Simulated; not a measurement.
This script for a projected density of states of MgGaCu3Se4, space group P-43m with the Python package of the program (0.2.0) holds a mistake.

`pdos.py`
```python
"""Which atoms and shells make the states of MgGaCu3Se4."""

from collections import Counter
from dataclasses import dataclass
import json

import dft as az
import numpy as np


@dataclass
class Options:
    k_density: float = 2.8
    functional: str = "pbesol"
    filling: str = "fixed"
    ecut: int = 450
    extra_bands: int = 24


cfg = Options()

vectors = np.array([
    [5.828541, 0.0, 0.0],
    [0.0, 5.828541, 0.0],
    [0.0, 0.0, 5.828541],
])
mggacu3se4 = (
    az.Lattice.of(vectors)
    .atom("Mg", (0.5, 0.5, 0.5))
    .atom("Ga", (0.0, 0.0, 0.0))
    .atom("Cu", (0.0, 0.5, 0.0))
    .atom("Cu", (0.0, 0.0, 0.5))
    .atom("Cu", (0.5, 0.0, 0.0))
    .atom("Se", (0.244851, 0.244851, 0.244851))
    .atom("Se", (0.755149, 0.755149, 0.244851))
    .atom("Se", (0.244851, 0.755149, 0.755149))
    .atom("Se", (0.755149, 0.244851, 0.755149))
)

model = (
    mggacu3se4.calculation()
    .kpoints(density=cfg.k_density)  # the mesh must be finer for metals
    .functional(cfg.functional)
    .occupations(cfg.filling)
    .basis(cfg.ecut)  # cutoff of the orbital basis
    .scf(extra_bands=cfg.extra_bands)
    .density_of_states(projected=True, method="smearing", broadening_width=0.15, energy_step=0.1)  # states per eV and cell
)
out = model.run(events_out="events.ndjson")
report = out.report
with open("events.ndjson") as stream:
    kinds = Counter(json.loads(line)["event"] for line in stream)
print("events:", {kind: kinds[kind] for kind in ("scf_iter", "scf_done", "notice", "finished")})

dos = out.density_of_states()
energy = np.asarray(dos.energies_ev) - dos.fermi_ev
curves = {}
for site in out.projected_density_of_states().sites:
    for shell in site.shells:
        weight = sum(np.sum(curve.g_bin_mean_per_ev, axis=0) for curve in shell.curves)
        name = f"{site.species} {shell.label}"
        curves[name] = curves.get(name, 0) + weight

step = energy[1] - energy[0]
windows = [(-10, -5), (-5, 0), (0, 4)]
print("states by shell in windows of E - E_F (eV):", windows)
for name, g in curves.items():
    print(f"{name:8s}", " ".join(f"{step * g[(energy >= a) & (energy < b)].sum():8.3f}" for a, b in windows))
filled = (energy < 0) & (energy > -10)
for name, g in curves.items():
    if g[filled].sum() * step > 0.5:
        print(f"centre of {name}: {np.average(energy[filled], weights=g[filled]):.2f} eV")
```

```console
$ python pdos.py
RunWarning: iter 1: σ=0 fill of 72 bands saw a band overlap (occupied 8.2487 eV > unoccupied 7.9217 eV) — on an unconverged iterate often a transient of an unconverged empty band; one that stands at the close is told there (band_overlap_at_count); if the run fails to converge, the spectrum is likely genuinely metallic at σ=0 — use a smearing of finite width or the tetrahedron method (which not every kind of run takes: see the entry of scf.occupations.method in the input reference), with at [...]
RunWarning: a fill by count may have filled part of one level: at k-index 0 the highest filled band, 8.171855 eV, and the lowest empty band, 8.171855 eV, stand 1.776e-15 eV apart, within the solve's uncertainty, 3.162e-4 eV. If they are one level, whatever splits it, however little, can move the result. A smearing (`scf.occupations.method` with a `width`) well over the split that the run's distortions make, where the deck can take one, can fill the level evenly. On an open shell (a free atom, a [...]
RunWarning: the bands overlap at the fill by count (72 filled at each k-point of a channel): the highest filled level, 8.171855 eV at k-index 0, stands 0.3151 eV over the lowest empty one, 7.856751 eV at k-index 9, so that a fill of the lowest levels lies lower and no gap is reported. A metal, or a carrier in a host's bands, wants a smearing of finite width or the tetrahedron method (`scf.occupations.method`). A defect's level that its images broaden is meant whole, and this fill is then the right one; a shifted mesh or single k-points narrow the overlap
events: {'scf_iter': 10, 'scf_done': 1, 'notice': 5, 'finished': 1}
states by shell in windows of E - E_F (eV): [(-10, -5), (-5, 0), (0, 4)]
Mg 2S       0.001    0.000    0.000
Mg 3S       0.257    0.238    0.474
Mg 2P       0.000    0.000    0.000
Ga 4S       0.726    0.197    0.679
Ga 4P       0.598    0.702    2.305
Ga 3D       0.005    0.030    0.002
Cu 3S       0.004    0.002    0.003
Cu 4S       0.465    0.894    1.807
Cu 3P       0.003    0.014    0.002
Cu 3D       0.269   29.117    0.320
Se 4S       0.353    0.299    0.641
Se 4P       3.733   15.685    2.024
Se 3D       0.000    0.000    0.000
centre of Ga 4S: -6.11 eV
centre of Ga 4P: -4.37 eV
centre of Cu 4S: -4.12 eV
centre of Cu 3D: -2.01 eV
centre of Se 4S: -4.73 eV
centre of Se 4P: -3.50 eV
```
(Warnings from the package without file and line, shortened.)

No error stopped it. What is wrong with the input all the same?

The fault: fixed occupations, though the bands overlap at this level of theory. Mended:

The script, `pdos.py`:
```python
"""Which atoms and shells make the states of MgGaCu3Se4."""

from collections import Counter
from dataclasses import dataclass
import json

import dft as az
import numpy as np


@dataclass
class Options:
    k_density: float = 2.8
    functional: str = "pbesol"
    filling: str = "fermi_dirac"
    smearing_width: float = 0.05
    ecut: int = 450
    extra_bands: int = 24


cfg = Options()

vectors = np.array([
    [5.828541, 0.0, 0.0],
    [0.0, 5.828541, 0.0],
    [0.0, 0.0, 5.828541],
])
mggacu3se4 = (
    az.Lattice.of(vectors)
    .atom("Mg", (0.5, 0.5, 0.5))
    .atom("Ga", (0.0, 0.0, 0.0))
    .atom("Cu", (0.0, 0.5, 0.0))
    .atom("Cu", (0.0, 0.0, 0.5))
    .atom("Cu", (0.5, 0.0, 0.0))
    .atom("Se", (0.244851, 0.244851, 0.244851))
    .atom("Se", (0.755149, 0.755149, 0.244851))
    .atom("Se", (0.244851, 0.755149, 0.755149))
    .atom("Se", (0.755149, 0.244851, 0.755149))
)

model = (
    mggacu3se4.calculation()
    .kpoints(density=cfg.k_density)  # the mesh must be finer for metals
    .functional(cfg.functional)
    .occupations(cfg.filling, width=cfg.smearing_width)
    .basis(cfg.ecut)  # cutoff of the orbital basis
    .scf(extra_bands=cfg.extra_bands)
    .density_of_states(projected=True, method="smearing", broadening_width=0.15, energy_step=0.1)  # states per eV and cell
)
out = model.run(events_out="events.ndjson")
report = out.report
with open("events.ndjson") as stream:
    kinds = Counter(json.loads(line)["event"] for line in stream)
print("events:", {kind: kinds[kind] for kind in ("scf_iter", "scf_done", "notice", "finished")})

dos = out.density_of_states()
energy = np.asarray(dos.energies_ev) - dos.fermi_ev
curves = {}
for site in out.projected_density_of_states().sites:
    for shell in site.shells:
        weight = sum(np.sum(curve.g_bin_mean_per_ev, axis=0) for curve in shell.curves)
        name = f"{site.species} {shell.label}"
        curves[name] = curves.get(name, 0) + weight

step = energy[1] - energy[0]
windows = [(-10, -5), (-5, 0), (0, 4)]
print("states by shell in windows of E - E_F (eV):", windows)
for name, g in curves.items():
    print(f"{name:8s}", " ".join(f"{step * g[(energy >= a) & (energy < b)].sum():8.3f}" for a, b in windows))
filled = (energy < 0) & (energy > -10)
for name, g in curves.items():
    if g[filled].sum() * step > 0.5:
        print(f"centre of {name}: {np.average(energy[filled], weights=g[filled]):.2f} eV")
```

With that change:

Output of `python pdos.py`:
```text
events: {'scf_iter': 8, 'scf_done': 1, 'notice': 2, 'finished': 1}
states by shell in windows of E - E_F (eV): [(-10, -5), (-5, 0), (0, 4)]
Mg 2S       0.001    0.001    0.000
Mg 3S       0.238    0.224    0.505
Mg 2P       0.000    0.000    0.000
Ga 4S       0.722    0.133    0.747
Ga 4P       0.486    0.803    2.084
Ga 3D       0.003    0.032    0.002
Cu 3S       0.003    0.003    0.002
Cu 4S       0.319    1.038    1.631
Cu 3P       0.002    0.014    0.002
Cu 3D       0.226   29.080    0.386
Se 4S       0.320    0.318    0.636
Se 4P       3.117   16.156    2.045
Se 3D       0.000    0.000    0.000
centre of Ga 4S: -6.47 eV
centre of Ga 4P: -4.30 eV
centre of Cu 4S: -4.05 eV
centre of Cu 3D: -1.95 eV
centre of Se 4S: -4.73 eV
centre of Se 4P: -3.43 eV
```

Notes:
- Spin is left out of this run.
- The mesh is modest for a metal, so energies can be off by several to tens of meV an atom and pressures by half a GPa or more; differences at equal mesh fare better.
- This cell is a computed structure, which may not be the phase found in nature.
- Curves are summed over the cell's atoms. Only shells that the potentials hold have channels, so projections don't add up to the total, least of all where a shell is missing (p of most metals); heights and places of peaks move with the mesh.
- The density of states is complete only as far up as bands were computed.
- A band centre counts only the states inside the window taken.
- Run time: 27 s on 1 thread of Arm Neoverse V1 (shared host), peak memory 0.61 GiB.

(Lines on the test bed's own set-up are left out of the output.)
